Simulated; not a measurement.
# NiWO4 (P2/c): from the listed cell to zero pressure

Where does the pressure of NiWO4 (P2/c) vanish?

Method: DFT PBE, scalar-relativistic, plane waves, PAW.

## Step 1: The system as given

It takes space group P2/c (No. 13, monoclinic). The conventional cell has a = 4.599 Å, b = 5.661 Å, c = 4.907 Å, α = 90.00°, β = 90.03°, γ = 90.00°. Around Ni (site symmetry 2) lie 6 O at 1.99 to 2.07 Å. W (site symmetry 2) is surrounded by 6 O at 1.80 to 2.11 Å. O (site symmetry 1) is surrounded by 2 W at 1.96 to 2.11 Å and 1 Ni at 1.99 Å. Around O (site symmetry 1) lie 1 W at 1.80 Å and 2 Ni at 2.06 to 2.07 Å.

Structure file:

```xyz
12
Lattice="4.5992 0.0000 0.0000 0.0000 5.6606 0.0000 -0.0026 0.0000 4.9068" Properties=species:S:1:pos:R:3 pbc="T T T"
Ni    2.2990    3.7451    1.2267
Ni    2.2977    1.9155    3.6801
W    -0.0006    1.0110    1.2267
W    -0.0019    4.6496    3.6801
O     1.0283    0.6255    4.5162
O     3.5670    0.6255    2.8440
O     3.5683    5.0351    0.3906
O     1.0296    5.0351    2.0628
O     1.2150    2.1352    1.9397
O     3.3829    2.1352    0.5137
O     3.3816    3.5254    2.9671
O     1.2137    3.5254    4.3931
```

Starting moments: Ni 2.00 μB.

## Step 2: First run, at the start cell

File input.yaml:

```yaml
crystal:
  lattice:
    - [4.5992, 0.0, 0.0]
    - [0.0, 5.6606, 0.0]
    - [-0.0025691944, 0.0, 4.9067993274]
  atoms:
    - { symbol: Ni, position: [0.5, 0.6616, 0.25], spin: 2.0 }
    - { symbol: Ni, position: [0.5, 0.3384, 0.75], spin: 2.0 }
    - { symbol: W, position: [0.0, 0.1786, 0.25] }
    - { symbol: W, position: [0.0, 0.8214, 0.75] }
    - { symbol: O, position: [0.2241, 0.1105, 0.9204] }
    - { symbol: O, position: [0.7759, 0.1105, 0.5796] }
    - { symbol: O, position: [0.7759, 0.8895, 0.0796] }
    - { symbol: O, position: [0.2241, 0.8895, 0.4204] }
    - { symbol: O, position: [0.2644, 0.3772, 0.3953] }
    - { symbol: O, position: [0.7356, 0.3772, 0.1047] }
    - { symbol: O, position: [0.7356, 0.6228, 0.6047] }
    - { symbol: O, position: [0.2644, 0.6228, 0.8953] }
basis:
  ecutwfc: 420
  ecutrho_ratio: 4
kpoints:
  mp_grid: { grid: [6, 4, 6] }
hamiltonian:
  xc: pbe
scf:
  occupations: { method: gaussian, width: 0.05 }
output:
  forces: true
  stress: true
  eigenvalues: true
  populations: true
magnetization:
  spin_polarized: true
relax:
  f_tol: 0.01
  max_steps: 60
  cell: { stress_tol: 0.04 }
```

Launch:

```
> dft run input.yaml --threads 4 --pin off --max-ram 10240MiB --backend cpu --events-out ev --progress --plain --runs-dir out
```

Standard output:

```text
Warning: RAYON_NUM_THREADS=4 ignored (pool sized by the plan → 4); use --threads N
Engine: dft, x86_64-unknown-linux-gnu
Pseudopotentials: kind: paw
Pseudopotential: Ni, paw, valence charge 18, recommended cutoff 420 eV (normal), Ni.paw
Pseudopotential: W, paw, valence charge 14, recommended cutoff 420 eV (normal), W.paw
Pseudopotential: O, paw, valence charge 6, recommended cutoff 420 eV (normal), O.paw
Functional definition: PBE
  parameter kappa = 0.804
  parameter beta = 0.06672455060314922
  exchange = pbe_x(kappa = kappa, mu = beta*pi^2/3)
  correlation = pbe_c(beta = beta)
Crystal: 12 atoms, lattice volume = 127.745 Å³
Basis set: ecut = 420 eV, 2499 PW (Γ), exchange–correlation on 64×80×72 points (8 copies of the dense FFT grid, shifted against one another)
Bands: 70, of which v1, the nominal top of the filled ones, is band 56 counted from 1 (55 counted from 0)
Symmetry: 4 space group operations
Space group: P2/c (ITA 13), of the structure as read, at distance tolerance 5.0e-5 Å
Magnetic group: BNS 13.65 (UNI 72), of the structure as read, at distance tolerance 5.0e-5 Å
k-points: 60 of 144
Non-local potential: Ni, projectors of the file, l = 0: 3, l = 1: 2, l = 2: 3, l = 3: 1
Non-local potential: W, projectors of the file, l = 0: 3, l = 1: 2, l = 2: 2, l = 3: 1
Non-local potential: O, projectors of the file, l = 0: 2, l = 1: 2, l = 2: 1
PAW form: soft (Blöchl's): semilocal exchange-correlation on the pseudo side does not see the compensation charge
PAW one-centre angular grid: Ni, 590 points (default); XC on 64 Gauss nodes
PAW one-centre angular grid: W, 590 points (default); XC on 64 Gauss nodes
PAW one-centre angular grid: O, 110 points (default); XC on 64 Gauss nodes
Initial density: superposition of atomic densities (chi_scale 0.1, normalization cell, long waves kept (reshape's long-wave potential 0.11 eV rms))
Starting moments: Σ|m| = 4 μB on 2 of 12 sites
Initial wavefunctions: pseudopotential atomic-orbital guess
Functional: x = pbe(κ = 0.804, μ = 0.2195149727645171), c = pbe(β = 0.06672455060314922)
SCF iter   1: F=—  HF=-36995.720388 eV  |F-HF|=—  |Δ(HF+E_count)|=         —  Δρ=1.48e-1 (↑8.66e-2 ↓1.48e-1)  dr2=7.01e1  dr2_m=2.33e0  M=3.976 μB ∫|m|=3.978 μB  β_m=0.30  ethr=3.10e-3  ⟨swp⟩=6.0  Hψ=29715  notcnv=0  defer=6
Mixer restart at iter 1: flushing history
preconditioner: auto → Kerker (q_TF=auto, 2.669 Å⁻¹)  [metal: Δε(μ)=0.019 eV  Ē_g=12.296 eV  σ=0.050 eV  W_gap=0.21  n_scr=38 (ndim 8)  ℏωp=29.4 eV  f_vac=0.001  D(μ)=2.51/eV (n_scr^D=18)]
spin=Collinear: Kerker preconditioning applied to the charge; magnetization (m = ρ↑ − ρ↓) channel mixes plain (no charge-response kernel on spin).
SCF iter   2: F=—  HF=-36991.131297 eV  |F-HF|=—  |Δ(HF+E_count)|=    4.59e0  Δρ=6.11e-2 (↑4.15e-2 ↓6.11e-2)  dr2=1.89e1  dr2_m=4.98e-1  M=4.000 μB ∫|m|=4.018 μB  β_m=0.39  ethr=3.10e-3  ⟨swp⟩=3.2  Hψ=18489  notcnv=0  defer=734
preconditioner: auto → Resta (q_TF=auto, 2.669 Å⁻¹)  ε∞=7.3  [insulator: Δε(μ)=0.371 eV  Ē_g=11.694 eV  σ=0.050 eV  W_gap=1.00  n_scr=38 (ndim 8)  ℏωp=29.4 eV  f_vac=0.001  D(μ)=0.00/eV (n_scr^D=0)  ε∞_Penn≈7.3]
spin=Collinear: Resta preconditioning applied to the charge; magnetization (m = ρ↑ − ρ↓) channel mixes plain (no charge-response kernel on spin).
SCF iter   3: F=—  HF=-36989.099009 eV  |F-HF|=—  |Δ(HF+E_count)|=    2.03e0  Δρ=2.99e-2 (↑1.77e-2 ↓2.99e-2)  dr2=3.38e0  dr2_m=1.10e-1  M=4.000 μB ∫|m|=4.045 μB  β_m=0.46  ethr=3.10e-3  ⟨swp⟩=2.5  Hψ=14247  notcnv=0  defer=1074
SCF iter   4: F=—  HF=-36988.561291 eV  |F-HF|=—  |Δ(HF+E_count)|=   5.38e-1  Δρ=1.31e-2 (↑9.56e-3 ↓1.31e-2)  dr2=4.67e-1  dr2_m=1.43e-2  M=4.000 μB ∫|m|=4.071 μB  β_m=0.53  ethr=3.02e-3  ⟨swp⟩=2.0  Hψ=10789  notcnv=0  defer=1074
SCF iter   5: F=—  HF=-36988.577581 eV  |F-HF|=—  |Δ(HF+E_count)|=   1.63e-2  Δρ=1.13e-2 (↑4.91e-3 ↓1.13e-2)  dr2=1.73e-1  dr2_m=1.81e-2  M=4.000 μB ∫|m|=4.084 μB  β_m=0.77  ethr=4.17e-4  ⟨swp⟩=3.2  Hψ=14821  notcnv=0  defer=1021
SCF iter   6: F=—  HF=-36988.675662 eV  |F-HF|=—  |Δ(HF+E_count)|=         —  Δρ=2.37e-3 (↑1.42e-3 ↓2.37e-3)  dr2=5.82e-3  dr2_m=2.54e-3  M=4.000 μB ∫|m|=4.084 μB  β_m=0.77  ethr=1.55e-4  ⟨swp⟩=2.7  Hψ=14532  notcnv=0  defer=1021
Mixer restart at iter 6: flushing history
SCF iter   7: F=—  HF=-36988.682229 eV  |F-HF|=—  |Δ(HF+E_count)|=   6.57e-3  Δρ=1.69e-3 (↑1.69e-3 ↓1.27e-3)  dr2=7.77e-3  dr2_m=1.14e-4  M=4.000 μB ∫|m|=4.083 μB  β_m=0.79  ethr=5.20e-6  ⟨swp⟩=2.0  Hψ=16643  notcnv=0  defer=1032
SCF iter   8: F=—  HF=-36988.683013 eV  |F-HF|=—  |Δ(HF+E_count)|=   7.85e-4  Δρ=1.40e-3 (↑8.83e-4 ↓1.40e-3)  dr2=3.85e-3  dr2_m=1.39e-4  M=4.000 μB ∫|m|=4.084 μB  β_m=0.65  ethr=5.20e-6  ⟨swp⟩=2.0  Hψ=15709  notcnv=0  defer=1054
SCF iter   9: F=—  HF=-36988.682024 eV  |F-HF|=—  |Δ(HF+E_count)|=   9.90e-4  Δρ=2.04e-4 (↑1.66e-4 ↓2.04e-4)  dr2=2.01e-4  dr2_m=2.10e-6  M=4.000 μB ∫|m|=4.083 μB  β_m=0.73  ethr=3.44e-6  ⟨swp⟩=2.0  Hψ=15228  notcnv=0  defer=1021
SCF iter  10: F=—  HF=-36988.682138 eV  |F-HF|=—  |Δ(HF+E_count)|=   1.15e-4  Δρ=1.09e-4 (↑8.85e-5 ↓1.09e-4)  dr2=4.97e-5  dr2_m=5.06e-7  M=4.000 μB ∫|m|=4.083 μB  β_m=0.86  ethr=1.80e-7  ⟨swp⟩=2.0  Hψ=12242  notcnv=0  defer=1021
SCF iter  11: F=—  HF=-36988.682163 eV  |F-HF|=—  |Δ(HF+E_count)|=   2.50e-5  Δρ=7.59e-5 (↑6.29e-5 ↓7.59e-5)  dr2=1.60e-5  dr2_m=2.20e-7  M=4.000 μB ∫|m|=4.083 μB  β_m=0.86  ethr=4.44e-8  ⟨swp⟩=2.0  Hψ=12728  notcnv=0  defer=1021
SCF iter  12: F=—  HF=-36988.682166 eV  |F-HF|=—  |Δ(HF+E_count)|=   2.54e-6  Δρ=8.79e-6 (↑8.79e-6 ↓6.67e-6)  dr2=2.73e-7  dr2_m=1.31e-8  M=4.000 μB ∫|m|=4.083 μB  β_m=0.88  ethr=1.43e-8  ⟨swp⟩=2.0  Hψ=12083  notcnv=0  defer=1021
SCF iter  13: F=—  HF=-36988.682166 eV  |F-HF|=—  |Δ(HF+E_count)|=   3.39e-7  Δρ=8.97e-6 (↑4.35e-6 ↓8.97e-6)  dr2=1.64e-7  dr2_m=8.68e-9  M=4.000 μB ∫|m|=4.083 μB  β_m=0.94  ethr=2.44e-10  ⟨swp⟩=2.0  Hψ=15120  notcnv=0  defer=1021
SCF iter  14: F=—  HF=-36988.682166 eV  |F-HF|=—  |Δ(HF+E_count)|=   3.09e-8  Δρ=2.03e-6 (↑2.00e-6 ↓2.03e-6)  dr2=2.32e-8  dr2_m=2.85e-10  M=4.000 μB ∫|m|=4.083 μB  β_m=0.89  ethr=1.47e-10  ⟨swp⟩=2.0  Hψ=12224  notcnv=0  defer=1021
SCF iter  15: F=-36988.682166 eV  HF=-36988.682166 eV  |F-HF|=2.02e-9  |Δ(HF+E_count)|=   1.35e-9  Δρ=9.44e-7 (↑5.19e-7 ↓9.44e-7)  dr2=3.13e-9  dr2_m=1.09e-10  M=4.000 μB ∫|m|=4.083 μB  ethr=2.07e-11  ⟨swp⟩=9.9  Hψ=34977  notcnv=0
SCF 1 converged in 15 iterations: F = -36988.682166 eV  dr2 = 3.13e-9
relax step   1: F+E_penalty+E_count = -36988.68216626 eV  Δ(F+E_penalty+E_count) = +0.000e0 eV  max|allowed force component| = 7.010e-1 eV/Å  Δτ_max = 0.0000 Å  P = +2.929 GPa  Ω = 127.745 Å³  (15 SCF iters, dr2 threshold 1.00e-7 eV, accepted)
[... from here on, the SCF cycles and remarks between the steps are left out ...]
relax step   2: F+E_penalty+E_count = -36988.79278817 eV  Δ(F+E_penalty+E_count) = -1.106e-1 eV  max|allowed force component| = 3.712e-1 eV/Å  Δτ_max = 0.0418 Å  P = +0.848 GPa  Ω = 129.068 Å³  energy of the carried Pulay correction = -6.404e-3 eV  (9 SCF iters, dr2 threshold 1.20e-6 eV, accepted)
relax step   3: F+E_penalty+E_count = -36988.82001581 eV  Δ(F+E_penalty+E_count) = -2.723e-2 eV  max|allowed force component| = 2.286e-1 eV/Å  Δτ_max = 0.0133 Å  P = -0.041 GPa  Ω = 130.053 Å³  energy of the carried Pulay correction = -1.113e-2 eV  (8 SCF iters, dr2 threshold 1.20e-6 eV, accepted)
relax step   4: F+E_penalty+E_count = -36988.79932504 eV  Δ(F+E_penalty+E_count) = +2.069e-2 eV  max|allowed force component| = 7.708e-1 eV/Å  Δτ_max = 0.0345 Å  P = -0.278 GPa  Ω = 131.136 Å³  energy of the carried Pulay correction = -1.628e-2 eV  (8 SCF iters, dr2 threshold 1.20e-6 eV, rejected (line search))
relax step   5: F+E_penalty+E_count = -36988.83138083 eV  Δ(F+E_penalty+E_count) = -1.137e-2 eV  max|allowed force component| = 4.021e-2 eV/Å  Δτ_max = 0.0150 Å  P = +0.127 GPa  Ω = 130.322 Å³  energy of the carried Pulay correction = -1.241e-2 eV  (13 SCF iters, accepted)
relax step   6: F+E_penalty+E_count = -36988.83058542 eV  Δ(F+E_penalty+E_count) = +7.954e-4 eV  max|allowed force component| = 5.613e-2 eV/Å  Δτ_max = 0.0051 Å  P = -0.506 GPa  Ω = 130.505 Å³  energy of the carried Pulay correction = -1.329e-2 eV  (7 SCF iters, dr2 threshold 6.38e-7 eV, accepted)
relax step   7: F+E_penalty+E_count = -36988.83223976 eV  Δ(F+E_penalty+E_count) = -1.654e-3 eV  max|allowed force component| = 1.333e-2 eV/Å  Δτ_max = 0.0024 Å  P = +0.018 GPa  Ω = 130.327 Å³  energy of the carried Pulay correction = -1.244e-2 eV  (5 SCF iters, dr2 threshold 7.99e-7 eV, accepted)
relax step   8: F+E_penalty+E_count = -36988.83220471 eV  Δ(F+E_penalty+E_count) = +3.505e-5 eV  max|allowed force component| = 2.472e-3 eV/Å  Δτ_max = 0.0007 Å  P = +0.008 GPa  Ω = 130.340 Å³  energy of the carried Pulay correction = -1.250e-2 eV  (7 SCF iters, dr2 threshold 1.11e-8 eV, accepted)
relax step   9: F+E_penalty+E_count = -36988.84596430 eV  Δ(F+E_penalty+E_count) = -1.376e-2 eV  max|allowed force component| = 2.466e-3 eV/Å  Δτ_max = 0.0000 Å  P = +0.176 GPa  Ω = 130.340 Å³  stress off target by 1.94e-1 GPa  SCF on the basis re-selected at this cell (its energy is not comparable with the rows above)  (12 SCF iters)
relax step  10: F+E_penalty+E_count = -36988.84532334 eV  Δ(F+E_penalty+E_count) = +6.410e-4 eV  max|allowed force component| = 5.752e-3 eV/Å  Δτ_max = 0.0007 Å  P = -0.016 GPa  Ω = 130.491 Å³  energy of the carried Pulay correction = -7.176e-4 eV  (8 SCF iters, dr2 threshold 9.45e-8 eV, accepted)
relax step  11: F+E_penalty+E_count = -36988.84535791 eV  Δ(F+E_penalty+E_count) = -3.457e-5 eV  max|allowed force component| = 6.126e-3 eV/Å  Δτ_max = 0.0005 Å  P = +0.001 GPa  Ω = 130.485 Å³  energy of the carried Pulay correction = -6.877e-4 eV  (7 SCF iters, dr2 threshold 5.07e-9 eV, accepted)
relax step  12: F+E_penalty+E_count = -36988.84608367 eV  Δ(F+E_penalty+E_count) = -7.258e-4 eV  max|allowed force component| = 6.139e-3 eV/Å  Δτ_max = 0.0000 Å  P = +0.005 GPa  Ω = 130.485 Å³  stress off target by 2.55e-2 GPa  SCF on the basis re-selected at this cell (its energy is not comparable with the rows above)  (8 SCF iters)
basis re-selected at this cell: Δ(F+E_penalty+E_count) = -7.258e-4 eV, ΔP = +0.004 GPa vs the last step (what re-selecting the basis moved, of the pressure what is left beyond the Pulay correction that the steps carried, after the strain that the cell walked since its last selection, with what the two solves' SCF thresholds leave and, on support functions, any second-order correction that the steps lacked; it is no measure of the basis error at this ecutwfc). This SCF's stress stands 2.55e-2 GPa from its target on what of the cell is left free (relax.cell.stress_tol is 4.00e-2 GPa) and its largest allowed force component is 6.14e-3 eV/Å (relax.f_tol is 1.00e-2 eV/Å): within both
WARN: an SCF from antiferromagnetic starting moments (-2.00, 2.00, 0.00, 0.00, 0.00, 0.00, 0.00, 0.00, 0.00, 0.00, 0.00, 0.00 Bohr magnetons, atom by atom) was not made, by what the run has read of turns of its moments that order reads lower: the deck asks for what bars it, or types moments that do (magnetization.spin_polarized, in the input reference, names some of the keys), or the run goes by scf.lower_state_search: light, the default, which as a rule tries one only behind a close that has lost an order of both signs, or on which an open d or half-filled 4f shell of a PAW file has lost a moment that was set nearer to Hund's than to what is left; or, under a Hubbard U, one that names an f shell that the input leaves bare beside given moments, or a larger moment for a shell of low spin that is given one. standard, with a start from the atoms, tries one behind each close (in a relaxation, ahead of its steps or at their end). To set out from that order, type those moments (crystal.atoms[].spin; where shells were raised to Hund's moment, beside crystal.symmetry.detect: false) under scf.lower_state_search: light. The bands of the close that named these starting moments, or of the one ahead of a search that led to it (under cold or Methfessel-Paxton smearing those of the Gaussian ahead of it) read a cost of -16.23 meV for the turn to them, carried on from a small turn (-16.23 by the pairs of d shells alone)
SCF converged after 8 iterations
Magnetization: 4.0000 μB (58.0000 up, 54.0000 down)
Absolute magnetization: 4.0898 μB (∫|ρ↑−ρ↓|, with the PAW one-centre terms)
Spin contamination: 0.0119 ħ² per cell (⟨S²⟩ above its minimum at these occupations)
Per-site moments (μB) at R_I (Å): [(1.542822024540847, 0.8431915234780145), (1.5428220245408464, 0.8431915234780141), (0.03239915479756638, 0.7506012426254509), (0.03239915479756651, 0.7506012426254509), (0.06358001910049403, 0.7919347069797662), (0.06358001910049399, 0.7919347069797663), (0.06358001910049405, 0.7919347069797656), (0.06358001910049407, 0.7919347069797668), (0.09208206886332226, 0.7506012426254512), (0.09208206886332217, 0.7506012426254509), (0.09208206886332233, 0.7506012426254511), (0.09208206886332214, 0.7506012426254509)]
Free energy (F): -36988.846084 eV
Harris-Foulkes:  -36988.846084 eV  (|F-HF|=7.28e-12)
Internal energy: -36988.846084 eV  (E = F + TS)
E sigma→0 (E₀):  -36988.846084 eV
Fermi energy:    10.875145 eV
--- Per-component energies (eV) ---
  E_band       = -1273.870894
  E_kinetic    = 2839.359158
  E_local      = -13473.546818  (includes V_loc(G=0)·N_el)
  E_nonlocal   = 1663.580389
  E_hartree    = 5359.056424
  E_xc         = -1282.300763
  E_vxc        = -1433.900732  (∫ρ·V_xc dr)
  E_paw        = -21650.742413  (= ΣΔE_a)
  E_vpaw       = -1587.496073  (= ΣTr[D̂ρ^β])
  E_aug_tail   = 0.020677  (compensation charges beyond the density's cutoff)
  E_ewald      = -10444.272738
  E_smearing   = -0.000000  (= −TS)
  E_closure    = -0.000000  (closes the sum)
  Σ components = -36988.846084   (vs F -36988.846084, Δ=0.00e0)
--- Forces (eV/Å), atoms counted from 1 ---
  atom   1  Ni     0.00000000    -0.00053740     0.00000000
  atom   2  Ni     0.00000000     0.00053740     0.00000000
  atom   3  W      0.00000000    -0.00613866     0.00000000
  atom   4  W      0.00000000     0.00613866     0.00000000
  atom   5  O     -0.00074256    -0.00074772     0.00142306
  atom   6  O      0.00074256    -0.00074772    -0.00142306
  atom   7  O      0.00074256     0.00074772    -0.00142306
  atom   8  O     -0.00074256     0.00074772     0.00142306
  atom   9  O      0.00157015     0.00234543     0.00144939
  atom  10  O     -0.00157015     0.00234543    -0.00144939
  atom  11  O     -0.00157015    -0.00234543    -0.00144939
  atom  12  O      0.00157015    -0.00234543     0.00144939
  max |Σ_I F_I| component: 4.34e-19 eV/Å
--- Stress (GPa, compression-positive) ---
        0.009965       0.000000       0.019162
        0.000000       0.004278       0.000000
        0.019162       0.000000       0.001882
  P = ⅓ Tr σ = 0.0054 GPa (0.054 kbar)
--- Band table (eV; the first three rows and the last of 120) ---
  k-point 0 ↑: bands = ["-93.5508", "-93.5503", "-64.7578", "-64.7494", "-53.9336", "-53.9326", "-53.9320", "-53.9252", "-53.9069", "-53.9038", "-29.1510", "-29.1136", "-29.0609", "-29.0189", "-28.9852", "-28.9579", "-8.9614", "-7.7091", "-7.6000", "-7.4719", "-7.4550", "-7.3641", "-6.9701", "-6.7533", "3.2988", "3.6754", "4.0645", "4.0732", "4.4973", "4.6641", "4.9395", "5.1679", "5.2602", "5.8173", "5.9046", "6.1964", "6.4015", "6.4553", "6.8952", "7.0484", "7.1153", "7.4570", "8.0467", "8.0761", "8.0925", "8.4270", "8.6027", "8.8884", "8.9715", "8.9776", "9.1255", "9.1986", "9.2473", "9.4594", "9.5245", "9.5294", "9.6259", "10.3219", "12.7964", "13.1067", "13.3016", "13.3781", "13.9830", "14.1678", "15.7921", "16.8938", "17.5134", "17.7981", "18.1974", "20.4526"]
[... 3 lines left out ...]
--- Relaxed structure (10 steps of the walk, 9 accepted, 2 SCFs on fresh bases) ---
  F+E_penalty+E_count = -36988.84608367 eV   max|allowed force component| = 6.139e-3 eV/Å   (the final SCF, on the basis selected at the relaxed cell)
  cell:  # Å, volume = 130.4846 Å³
    - [4.6131582670392755, 1.5560003869767642e-19, -0.0004671735175317734]
    - [1.9150930141156442e-19, 5.713393850798757, -1.68693078427956e-17]
    - [-0.0030754103077915746, -1.4622972900639095e-17, 4.950703337604245]
  atoms:
    - { symbol: Ni, position: [0.5000000000000001, 0.6544091930586098, 0.25] }
    - { symbol: Ni, position: [0.5, 0.34559080694139027, 0.7500000000000001] }
    - { symbol: W, position: [1.0842021724855044e-19, 0.17832793461642057, 0.25000000000000006] }
    - { symbol: W, position: [2.168404344971009e-19, 0.8216720653835795, 0.7500000000000002] }
    - { symbol: O, position: [0.22025447768750472, 0.10981859023362377, 0.9307598088697229] }
    - { symbol: O, position: [0.7797455223124956, 0.10981859023362377, 0.5692401911302776] }
    - { symbol: O, position: [0.7797455223124954, 0.8901814097663762, 0.06924019113027739] }
    - { symbol: O, position: [0.22025447768750467, 0.8901814097663762, 0.43075980886972254] }
    - { symbol: O, position: [0.25971345781821925, 0.3770724872439936, 0.4048365599814024] }
    - { symbol: O, position: [0.7402865421817809, 0.3770724872439936, 0.09516344001859768] }
    - { symbol: O, position: [0.7402865421817809, 0.6229275127560064, 0.5951634400185977] }
    - { symbol: O, position: [0.25971345781821925, 0.6229275127560064, 0.9048365599814022] }
--- Löwdin populations: 12 sites ---
  site symbol       q [e]    m [muB]
     0     Ni     16.8042     1.5217
     1     Ni     16.8042     1.5217
     2      W     12.1713     0.0693
     3      W     12.1713     0.0693
     4      O      6.7168     0.0824
     5      O      6.7168     0.0824
     6      O      6.7168     0.0824
     7      O      6.7168     0.0824
     8      O      6.6716     0.1204
     9      O      6.6716     0.1204
    10      O      6.6716     0.1204
    11      O      6.6716     0.1204
  spilling = 0.004425 (of n_electrons = 112.000000)
```

Caution: the run may have ended on a state that is not the lowest.

Run time: 4.4 min. Hardware: 4 threads of Intel Xeon at 2.70GHz, shared host; peak memory 1.2 GiB.

How the relaxation went:

| step | energy from step 1 (meV/atom) | largest force component (eV/Å) | pressure (GPa) | volume (Å³/atom) |
| --- | --- | --- | --- | --- |
| 1 | 0.0 | 0.701 | 2.93 | 10.645 |
| 2 | -9.2 | 0.371 | 0.85 | 10.756 |
| 3 | -11.5 | 0.229 | -0.04 | 10.838 |
| 4 | -9.8 | 0.771 | -0.28 | 10.928 |
| 5 | -12.4 | 0.040 | 0.13 | 10.860 |
| 6 | -12.4 | 0.056 | -0.51 | 10.875 |
| 7 | -12.5 | 0.013 | 0.02 | 10.861 |
| 8 | -12.5 | 0.002 | 0.01 | 10.862 |
| 9 | -13.6 | 0.002 | 0.18 | 10.862 |
| 10 | -13.6 | 0.006 | -0.02 | 10.874 |
| 11 | -13.6 | 0.006 | 0.00 | 10.874 |
| 12 | -13.7 | 0.006 | 0.01 | 10.874 |

Step 1 is the start. Step 4 was tried and not accepted. Step 9 repeats a cell on a basis chosen anew, so the energy can jump there without a move. Step 12 repeats the geometry before it on a plane-wave basis chosen anew for the final cell, which shifts the energy by -0.1 meV/atom.

This gives: volume 10.874 Å³/atom, pressure 0.01 GPa, gap on the mesh 0.66 eV, moments in the atoms' spheres Ni 1.54; O 0.06, 0.09 μB.

## Step 3: Results

| quantity | value |
| --- | --- |
| volume | 10.874 Å³/atom |
| pressure | 0.01 GPa |
| conventional cell | a = 4.613 Å, b = 5.713 Å, c = 4.951 Å, α = 90.00°, β = 90.04°, γ = 90.00° |
| gap on the mesh | 0.66 eV |
| moments in the spheres | Ni 1.54; O 0.06, 0.09 μB |

In words: The volume went from 10.65 to 10.87 Å³/atom (+2.1 %), where 0.01 GPa is left. Only the order of the starting moments is followed; others weren't tried in this session. Spin–orbit coupling is left out, though the cell holds W; in elements this heavy it can shift levels and gaps by tenths of an eV.

The gaps are Kohn-Sham values of a semilocal functional, not quasiparticle or optical gaps. Such gaps usually fall short of the measured ones.
